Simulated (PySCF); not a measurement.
# GeS (germanium sulfide) at 6 levels

We compute a comparison of 6 runs (HF/STO-3G, M06-2X/aug-cc-pVTZ, M06-L/aug-cc-pVTZ, r2SCAN/aug-cc-pVTZ, revPBE/aug-cc-pVTZ, wB97M-V/aug-cc-pVTZ) of GeS (germanium sulfide). Input form: a Python script.

The calculation is run with PySCF 2.14.0.

1 further run of the same task is left out (set aside as unsound or not needed). Runs told in other sessions of the task aren't counted.

### Step 1. Starting point

GeS: 2 atoms, total charge 0, spin state singlet. SMILES: `[S+]#[Ge-]`. The bond length is the measured one.

Bond lengths: S1–Ge2 2.012 Å.

### Step 2. A single-point energy at HF/STO-3G (run 1)

Contents of input.py:

```python
from pyscf import gto

molecule = gto.M(
    atom='''
S      0.000000     0.000000     0.000000
Ge     0.000000     0.000000     2.012086
''',
    verbose=3,
    basis='sto-3g',
    max_memory=1860,
)

hf = molecule.RHF()
hf.conv_tol = 1e-10
hf.kernel()
if not hf.converged:
    hf = hf.newton().run(hf.mo_coeff, hf.mo_occ)

energy = hf.e_tot
print('E(%s) = %.9f' % ('HF', energy))
```

Started as:

```console
OMP_NUM_THREADS=1 python input.py
```

What it wrote:

```text
converged SCF energy = -2444.90746064641
E(HF) = -2444.907460646
```

Wall time 0.64 s (1 thread of Arm Neoverse V2, shared host); peak memory 0.12 GiB.

### Step 3. The energy at M06-2X/aug-cc-pVTZ (run 2)

Contents of input.xyz:

```xyz
2

S      0.000000     0.000000     0.000000
Ge     0.000000     0.000000     2.012086
```

Contents of input.py:

```python
from pyscf import gto, dft

mol = gto.M(
    atom='input.xyz',
    basis='aug-cc-pvtz',
    verbose=4,
    max_memory=1860,
)

mf = dft.RKS(mol)
mf.xc = 'm06-2x'
mf.grids.level = 5
mf.conv_tol = 1e-10
mf.kernel()
if not mf.converged:
    mf = mf.newton().run(mf.mo_coeff, mf.mo_occ)

energy = mf.e_tot
print('E = %.10f Eh' % energy)
```

Started as:

```console
OMP_NUM_THREADS=1 python input.py
```

What it wrote:

```text
PySCF version 2.14.0

[INPUT] num. atoms = 2
[INPUT] num. electrons = 48
[INPUT] charge = 0
[INPUT] spin (= nelec alpha-beta = 2S) = 0
[INPUT] symmetry False subgroup None
[INPUT] Mole.unit = angstrom
[INPUT] Symbol           X                Y                Z      unit          X                Y                Z       unit  Magmom
[INPUT]  1 S      0.000000000000   0.000000000000   0.000000000000 AA    0.000000000000   0.000000000000   0.000000000000 Bohr   0.0
[INPUT]  2 Ge     0.000000000000   0.000000000000   2.012086000000 AA    0.000000000000   0.000000000000   3.802291479072 Bohr   0.0

nuclear repulsion = 134.655641951209
number of shells = 27
number of NR pGTOs = 202
number of NR cGTOs = 109
basis = aug-cc-pvtz
ecp = {}

******** <class 'pyscf.dft.rks.RKS'> ********
method = RKS
initial guess = minao
damping factor = 0
level_shift factor = 0
DIIS = <class 'pyscf.scf.diis.CDIIS'>
diis_start_cycle = 1
diis_space = 8
diis_damp = 0
SCF conv_tol = 1e-10
SCF conv_tol_grad = None
SCF max_cycles = 50
direct_scf = True
direct_scf_tol = 1e-13
XC library pyscf.dft.libxc version 7.0.0
    S. Lehtola, C. Steigemann, M. J.T. Oliveira, and M. A.L. Marques.,  SoftwareX 7, 1–5 (2018)
XC functionals = m06-2x
    Y. Zhao and D. G. Truhlar.,  Theor. Chem. Acc. 120, 215 (2008)
    Y. Zhao and D. G. Truhlar.,  Theor. Chem. Acc. 120, 215 (2008)
radial grids:
    Treutler-Ahlrichs [JCP 102, 346 (1995); DOI:10.1063/1.469408] (M4) radial grids

becke partition: Becke, JCP 88, 2547 (1988); DOI:10.1063/1.454033
pruning grids: <function nwchem_prune>
grids dens level: 5
symmetrized grids: False
atomic radii adjust function: <function treutler_atomic_radii_adjust>
small_rho_cutoff = 0
Set gradient conv threshold to 1e-05
Initial guess from minao.
tot grids = 87784
init E= -2474.69078269582
  HOMO = -0.277672470601145  LUMO = -0.0804042015934088  gap/eV = 5.36794
cycle= 1 E= -2475.18900259405  delta_E= -0.498  |g|= 0.476  |ddm|= 1.63
  HOMO = -0.27052693074691  LUMO = -0.076397532517831  gap/eV = 5.28253
cycle= 2 E= -2474.98692857309  delta_E= 0.202  |g|= 0.914  |ddm|= 1.06
  HOMO = -0.328845086396502  LUMO = -0.0638615197289447  gap/eV = 7.21057
cycle= 3 E= -2475.26832401487  delta_E= -0.281  |g|= 0.0457  |ddm|= 0.667
  HOMO = -0.324747670973947  LUMO = -0.0580513142150368  gap/eV = 7.25718
cycle= 4 E= -2475.26874224797  delta_E= -0.000418  |g|= 0.0228  |ddm|= 0.0764
  HOMO = -0.329177045907401  LUMO = -0.0576425388456646  gap/eV = 7.38883
cycle= 5 E= -2475.26888470483  delta_E= -0.000142  |g|= 0.0031  |ddm|= 0.0283
  HOMO = -0.328718250710918  LUMO = -0.0573781000516663  gap/eV = 7.38354
cycle= 6 E= -2475.26888850429  delta_E= -3.8e-06  |g|= 0.00118  |ddm|= 0.00624
  HOMO = -0.328528337106039  LUMO = -0.0574401113028637  gap/eV = 7.37669
cycle= 7 E= -2475.26888908799  delta_E= -5.84e-07  |g|= 0.000313  |ddm|= 0.0018
  HOMO = -0.328520584164393  LUMO = -0.057460130415793  gap/eV = 7.37593
cycle= 8 E= -2475.26888913481  delta_E= -4.68e-08  |g|= 7.09e-05  |ddm|= 0.000559
  HOMO = -0.328512138322707  LUMO = -0.0574492486039325  gap/eV = 7.37600
cycle= 9 E= -2475.26888913713  delta_E= -2.32e-09  |g|= 1.85e-05  |ddm|= 8.58e-05
  HOMO = -0.328512964919456  LUMO = -0.0574505928062551  gap/eV = 7.37598
cycle= 10 E= -2475.26888913731  delta_E= -1.81e-10  |g|= 1.24e-06  |ddm|= 2.97e-05
  HOMO = -0.328513024623289  LUMO = -0.0574507955595183  gap/eV = 7.37598
cycle= 11 E= -2475.26888913731  delta_E= -9.09e-13  |g|= 1.68e-07  |ddm|= 3.11e-06
  HOMO = -0.32851298685871  LUMO = -0.0574507668481985  gap/eV = 7.37598
Extra cycle  E= -2475.26888913731  delta_E= 5.91e-12  |g|= 9.01e-08  |ddm|= 3.75e-07
converged SCF energy = -2475.26888913731
E = -2475.2688891373 Eh
```

Wall time 23 s (1 thread of Arm Neoverse V2, shared host); peak memory 0.58 GiB.

Runs 3 to 5 aren't shown in full; the table further down has their settings and results.

### Step 4. The energy at wB97M-V/aug-cc-pVTZ (run 6)

Contents of run.py:

```python
from pyscf import gto, dft

system = gto.Mole()
system.atom = '''
S        0.000000       0.000000       0.000000
Ge       0.000000       0.000000       2.012086
'''
system.charge = 0
system.verbose = 4
system.max_memory = 1860
system.basis = 'aug-cc-pvtz'
system.build()

myscf = dft.RKS(system)
myscf.xc = 'wb97m-v'
myscf.conv_tol = 1e-10
myscf.grids.level = 5
myscf.nlcgrids.level = 1
myscf.kernel()
if not myscf.converged:
    myscf = myscf.newton().run(myscf.mo_coeff, myscf.mo_occ)

e_tot = myscf.e_tot
print('E(%s) = %.9f' % ('WB97M-V', e_tot))
```

Started as:

```console
OMP_NUM_THREADS=1 python run.py
```

What it wrote:

```text
PySCF version 2.14.0

[INPUT] num. atoms = 2
[INPUT] num. electrons = 48
[INPUT] charge = 0
[INPUT] spin (= nelec alpha-beta = 2S) = 0
[INPUT] symmetry False subgroup None
[INPUT] Mole.unit = angstrom
[INPUT] Symbol           X                Y                Z      unit          X                Y                Z       unit  Magmom
[INPUT]  1 S      0.000000000000   0.000000000000   0.000000000000 AA    0.000000000000   0.000000000000   0.000000000000 Bohr   0.0
[INPUT]  2 Ge     0.000000000000   0.000000000000   2.012086000000 AA    0.000000000000   0.000000000000   3.802291479072 Bohr   0.0

nuclear repulsion = 134.655641951209
number of shells = 27
number of NR pGTOs = 202
number of NR cGTOs = 109
basis = aug-cc-pvtz
ecp = {}

******** <class 'pyscf.dft.rks.RKS'> ********
method = RKS
initial guess = minao
damping factor = 0
level_shift factor = 0
DIIS = <class 'pyscf.scf.diis.CDIIS'>
diis_start_cycle = 1
diis_space = 8
diis_damp = 0
SCF conv_tol = 1e-10
SCF conv_tol_grad = None
SCF max_cycles = 50
direct_scf = True
direct_scf_tol = 1e-13
XC library pyscf.dft.libxc version 7.0.0
    S. Lehtola, C. Steigemann, M. J.T. Oliveira, and M. A.L. Marques.,  SoftwareX 7, 1–5 (2018)
XC functionals = wb97m-v
radial grids:
    Treutler-Ahlrichs [JCP 102, 346 (1995); DOI:10.1063/1.469408] (M4) radial grids

becke partition: Becke, JCP 88, 2547 (1988); DOI:10.1063/1.454033
pruning grids: <function nwchem_prune>
grids dens level: 5
symmetrized grids: False
atomic radii adjust function: <function treutler_atomic_radii_adjust>
** Following is NLC and NLC Grids **
NLC functional = wb97m-v
radial grids:
    Treutler-Ahlrichs [JCP 102, 346 (1995); DOI:10.1063/1.469408] (M4) radial grids

becke partition: Becke, JCP 88, 2547 (1988); DOI:10.1063/1.454033
pruning grids: <function nwchem_prune>
grids dens level: 1
symmetrized grids: False
atomic radii adjust function: <function treutler_atomic_radii_adjust>
small_rho_cutoff = 0
Set gradient conv threshold to 1e-05
[... 1 set-up line as earlier in the session ...]
tot grids = 87784
tot grids = 13736
init E= -2474.52511036767
  HOMO = -0.284336741789576  LUMO = -0.0628502862826837  gap/eV = 6.02695
cycle= 1 E= -2475.06189991055  delta_E= -0.537  |g|= 0.552  |ddm|= 1.44
  HOMO = -0.3079383506274  LUMO = -0.0508680682409674  gap/eV = 6.99524
cycle= 2 E= -2474.98807965218  delta_E= 0.0738  |g|= 0.783  |ddm|= 0.954
  HOMO = -0.366890581788248  LUMO = -0.0285805878235108  gap/eV = 9.20588
cycle= 3 E= -2475.15301614491  delta_E= -0.165  |g|= 0.0378  |ddm|= 0.516
  HOMO = -0.364553947477727  LUMO = -0.022890266190488  gap/eV = 9.29714
cycle= 4 E= -2475.15326600752  delta_E= -0.00025  |g|= 0.0181  |ddm|= 0.0546
  HOMO = -0.368719957186694  LUMO = -0.0220668304118444  gap/eV = 9.43291
cycle= 5 E= -2475.15336041868  delta_E= -9.44e-05  |g|= 0.00233  |ddm|= 0.0174
  HOMO = -0.368517759251713  LUMO = -0.0219901242968463  gap/eV = 9.42950
cycle= 6 E= -2475.15336337918  delta_E= -2.96e-06  |g|= 0.000616  |ddm|= 0.00457
  HOMO = -0.368493496861137  LUMO = -0.0219641817868897  gap/eV = 9.42954
cycle= 7 E= -2475.15336353286  delta_E= -1.54e-07  |g|= 0.000142  |ddm|= 0.00101
  HOMO = -0.368530951776089  LUMO = -0.0220009123324401  gap/eV = 9.42956
cycle= 8 E= -2475.15336354266  delta_E= -9.81e-09  |g|= 2.21e-05  |ddm|= 0.000215
  HOMO = -0.368527833140061  LUMO = -0.0219982356903184  gap/eV = 9.42955
cycle= 9 E= -2475.15336354296  delta_E= -2.96e-10  |g|= 3.93e-06  |ddm|= 3.83e-05
  HOMO = -0.368528376669297  LUMO = -0.0219982964794095  gap/eV = 9.42956
cycle= 10 E= -2475.15336354298  delta_E= -1.68e-11  |g|= 1.34e-06  |ddm|= 1.08e-05
  HOMO = -0.36852848114051  LUMO = -0.0219982489737899  gap/eV = 9.42957
Extra cycle  E= -2475.15336354297  delta_E= 4.09e-12  |g|= 1.08e-06  |ddm|= 3.05e-06
converged SCF energy = -2475.15336354297
E(WB97M-V) = -2475.153363543
```

It took 44 s on 1 thread of Arm Neoverse V2, shared host; peak memory 0.58 GiB.

### Step 5. All runs side by side

```
run                level  integration grid  nlc grid   energy (Eh)  dipole moment (D)  HOMO energy (eV)  LUMO energy (eV)  wall time
  1            HF/STO-3G                 –         –  -2444.907461               1.26             -6.43              5.41     0.64 s
  2   M06-2X/aug-cc-pVTZ                 5         –  -2475.268889               2.40             -8.94             -1.56       23 s
  3    M06-L/aug-cc-pVTZ                 5         –  -2475.227627               2.24             -6.84             -2.87       19 s
  4   r2SCAN/aug-cc-pVTZ                 5         –  -2475.245147               2.00             -7.15             -3.07       19 s
  5   revPBE/aug-cc-pVTZ                 5         –  -2475.056383               1.99             -6.82             -3.09      9.9 s
  6  wB97M-V/aug-cc-pVTZ                 5         1  -2475.153364               2.37            -10.03             -0.60       44 s
```

### Step 6. What came out

```
            quantity           value
 run 6: total energy  -2475.15336 Eh
run 6: dipole moment          2.37 D
  run 6: HOMO energy       -10.03 eV
  run 6: LUMO energy        -0.60 eV
run 6: HOMO–LUMO gap         9.43 eV
```

**Reading.** The dipole moment (its size) runs from 1.26 D (HF/STO-3G) to 2.40 D (M06-2X/aug-cc-pVTZ). The two ends differ in method and basis. The HOMO–LUMO gap runs from 3.74 eV (revPBE/aug-cc-pVTZ) to 11.84 eV (HF/STO-3G). Totals of different functionals can't be ranked against each other. In run 1 the basis is minimal, so the values are rough. All runs together took 1.9 min, the longest 44 s.
